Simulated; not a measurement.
# Rb2TlInCl6: freezing in a mode, part 2 of 2

Aim: for Rb2TlInCl6, trace the energy along mode 16.

DFT PBEsol, scalar-relativistic, plane waves, PAW. The steps go on from the part before.

### Step 12. Point x = 0.113 Å

Input file input.yaml:

```yaml
crystal:
  lattice:
    - [0.0, 5.4638810004, 5.4638810004]
    - [5.4638810004, 0.0, 5.4638810004]
    - [5.4638810004, 5.4638810004, 0.0]
  atoms:
    - { symbol: Rb, position: [0.7466761258, 0.7533238742, 0.7466761258] }
    - { symbol: Rb, position: [0.2466761258, 0.2533238742, 0.2466761258] }
    - { symbol: Tl, position: [0.5102948801, 0.4897051199, 0.5102948801] }
    - { symbol: In, position: [-0.0005199618, 0.0005199618, -0.0005199618] }
    - { symbol: Cl, position: [0.7605535934, 0.2394464066, 0.2205394486] }
    - { symbol: Cl, position: [0.2205394486, 0.2394464066, 0.7605535934] }
    - { symbol: Cl, position: [0.2205394486, 0.7794605514, 0.7605535934] }
    - { symbol: Cl, position: [0.2280790365, 0.7719209635, 0.2280790365] }
    - { symbol: Cl, position: [0.7680931813, 0.2319068187, 0.7680931813] }
    - { symbol: Cl, position: [0.7605535934, 0.7794605514, 0.2205394486] }
basis:
  ecutwfc: 420
kpoints:
  mp_grid: { grid: [4, 4, 4] }
hamiltonian:
  xc: pbesol
scf:
  occupations: { method: gaussian, width: 0.05 }
output:
  forces: true
  stress: true
  eigenvalues: true
```

Launch:

```bash
$ dft run input.yaml --threads 2 --pin off --max-ram 5120MiB --backend cpu --events-out ev --progress --plain --runs-dir out
```

What it wrote, cut to the lines that bear on the results:

```text
Warning: RAYON_NUM_THREADS=2 ignored (pool sized by the plan → 2); use --threads N
[...]
Pseudopotentials: kind: paw
Pseudopotential: Rb, paw, valence charge 9, recommended cutoff 420 eV (normal), Rb.paw
Pseudopotential: Tl, paw, valence charge 13, recommended cutoff 420 eV (normal), Tl.paw
Pseudopotential: In, paw, valence charge 13, recommended cutoff 420 eV (normal), In.paw
Pseudopotential: Cl, paw, valence charge 7, recommended cutoff 420 eV (normal), Cl.paw
Functional definition: PBEsol
[...]
Crystal: 10 atoms, lattice volume = 326.237 Å³
Basis set: ecut = 420 eV, 6375 PW (Γ), exchange–correlation on 108×108×108 points (8 copies of the dense FFT grid, shifted against one another)
Bands: 53, of which v1, the nominal top of the filled ones, is band 43 counted from 1 (42 counted from 0)
Symmetry: 8 space group operations
[...]
SCF iter   6: F=-29634.120128 eV  HF=-29634.120128 eV  |F-HF|=4.25e-8  |Δ(HF+E_count)|=   1.91e-6  Δρ=3.50e-6  dr2=5.90e-8  ethr=1.16e-10  ⟨swp⟩=12.6  Hψ=3520  notcnv=0
[...]
SCF converged after 6 iterations
Free energy (F): -29634.120128 eV
[...]
E sigma→0 (E₀):  -29634.120128 eV
Fermi energy:    3.907693 eV
[...]
--- Forces (eV/Å), atoms counted from 1 ---
  atom   1  Rb     0.00000000     0.04003722    -0.00000000
  atom   2  Rb     0.00000000     0.04003722     0.00000000
  atom   3  Tl    -0.00000000    -0.31911346     0.00000000
  atom   4  In     0.00000000     0.00522120     0.00000000
  atom   5  Cl    -0.00016792     0.04877237     0.00000000
  atom   6  Cl     0.00000000     0.04877237    -0.00016792
  atom   7  Cl     0.00016792     0.04877237     0.00000000
  atom   8  Cl    -0.00000000    -0.02442271     0.00000000
[...]
--- Stress (GPa, compression-positive) ---
       -0.045965      -0.000000       0.000000
       -0.000000       0.138877       0.000000
        0.000000       0.000000      -0.045965
  P = ⅓ Tr σ = 0.0156 GPa (0.156 kbar)
--- Band table (eV; the first three rows and the last of 13) ---
[...]
```

It took 7.8 s on 2 threads of Arm Neoverse V2, shared host; peak memory 0.62 GiB.

### Step 13. At x = 0.037 Å

Input file input.yaml:

```yaml
crystal:
  lattice:
    - [0.0, 5.4638810004, 5.4638810004]
    - [5.4638810004, 0.0, 5.4638810004]
    - [5.4638810004, 5.4638810004, 0.0]
  atoms:
    - { symbol: Rb, position: [0.7488920419, 0.7511079581, 0.7488920419] }
    - { symbol: Rb, position: [0.2488920419, 0.2511079581, 0.2488920419] }
    - { symbol: Tl, position: [0.5034316267, 0.4965683733, 0.5034316267] }
    - { symbol: In, position: [-0.0001733206, 0.0001733206, -0.0001733206] }
    - { symbol: Cl, position: [0.7668559127, 0.2331440873, 0.2268417679] }
    - { symbol: Cl, position: [0.2268417679, 0.2331440873, 0.7668559127] }
    - { symbol: Cl, position: [0.2268417679, 0.7731582321, 0.7668559127] }
    - { symbol: Cl, position: [0.2293549639, 0.7706450361, 0.2293549639] }
    - { symbol: Cl, position: [0.7693691087, 0.2306308913, 0.7693691087] }
    - { symbol: Cl, position: [0.7668559127, 0.7731582321, 0.2268417679] }
basis:
  ecutwfc: 420
kpoints:
  mp_grid: { grid: [4, 4, 4] }
hamiltonian:
  xc: pbesol
scf:
  occupations: { method: gaussian, width: 0.05 }
output:
  forces: true
  stress: true
  eigenvalues: true
```

Launch:

```bash
$ dft run input.yaml --threads 2 --pin off --max-ram 5120MiB --backend cpu --events-out ev --progress --plain --runs-dir out
```

What it wrote, cut to the lines that bear on the results:

```text
Warning: RAYON_NUM_THREADS=2 ignored (pool sized by the plan → 2); use --threads N
[...]
[... 6 set-up lines as earlier in the session ...]
[...]
Crystal: 10 atoms, lattice volume = 326.237 Å³
Basis set: ecut = 420 eV, 6375 PW (Γ), exchange–correlation on 108×108×108 points (8 copies of the dense FFT grid, shifted against one another)
Bands: 53, of which v1, the nominal top of the filled ones, is band 43 counted from 1 (42 counted from 0)
[... 1 set-up line as earlier in the session ...]
[...]
SCF iter   6: F=-29634.145998 eV  HF=-29634.145998 eV  |F-HF|=4.25e-8  |Δ(HF+E_count)|=   1.78e-6  Δρ=3.49e-6  dr2=5.69e-8  ethr=1.16e-10  ⟨swp⟩=12.8  Hψ=3532  notcnv=0
[...]
SCF converged after 6 iterations
Free energy (F): -29634.145998 eV
[...]
E sigma→0 (E₀):  -29634.145998 eV
Fermi energy:    3.891548 eV
[...]
--- Forces (eV/Å), atoms counted from 1 ---
  atom   1  Rb     0.00000000     0.01335209    -0.00000000
  atom   2  Rb     0.00000000     0.01335209     0.00000000
  atom   3  Tl    -0.00000000    -0.09964240     0.00000000
  atom   4  In     0.00000000     0.00268399     0.00000000
  atom   5  Cl    -0.00083069     0.01581122     0.00000000
  atom   6  Cl     0.00000000     0.01581122    -0.00083069
  atom   7  Cl     0.00083069     0.01581122     0.00000000
  atom   8  Cl    -0.00000000    -0.00208794     0.00000000
[...]
--- Stress (GPa, compression-positive) ---
       -0.007212      -0.000000       0.000000
       -0.000000       0.013312       0.000000
        0.000000       0.000000      -0.007212
  P = ⅓ Tr σ = -0.0004 GPa (-0.004 kbar)
--- Band table (eV; the first three rows and the last of 13) ---
[...]
```

It took 7.7 s on 2 threads of Arm Neoverse V2, shared host; peak memory 0.62 GiB.

### Step 14. All points together

The scan, with free energies counted from the undisturbed cell:

| x (Å) | ΔE (meV/cell) | force along the mode (eV/Å) | pressure (GPa) | gap on the mesh (eV) |
| --- | --- | --- | --- | --- |
| -0.300 | 245.4 | 1.942 | 0.2 | 2.15 |
| -0.150 | 52.8 | 0.742 | 0.0 | 2.17 |
| 0.000 | 0.0 | 0.000 | 0.0 | 2.17 |
| 0.037 | 3.1 | -0.168 | 0.0 | 2.17 |
| 0.075 | 12.7 | -0.343 | 0.0 | 2.17 |
| 0.113 | 29.0 | -0.532 | 0.0 | 2.17 |
| 0.188 | 85.0 | -0.980 | 0.1 | 2.17 |
| 0.225 | 126.8 | -1.255 | 0.1 | 2.16 |
| 0.263 | 179.6 | -1.573 | 0.1 | 2.16 |

Not run, since symmetry makes them alike: 0.300 repeats -0.300, -0.225 repeats 0.225, 0.150 repeats -0.150, -0.075 repeats 0.075. Energy, pressure and gap are the same there.

### Step 15. What came out

This closing draws on all 2 parts.

```
                                                                          quantity                                        value
                                                   harmonic wavenumber of the mode                                      59 cm⁻¹
                                the same from the force at an amplitude of 0.037 Å                                      59 cm⁻¹
step 9, run with hubbard.sites [{species: Cl, l: p, u_eff: 20.0}] (against step 8)  converged, 8 SCF cycles; not a sound result
```

The force at the smallest amplitude gives 59 cm⁻¹ against 59 cm⁻¹ from the phonon run, so the curve is close to a parabola there. The undisturbed cell stays the lowest of the sampled points. The gap on the mesh stays between 2.15 and 2.17 eV. These runs have no spin-orbit coupling; with Tl it would split and shift bands.
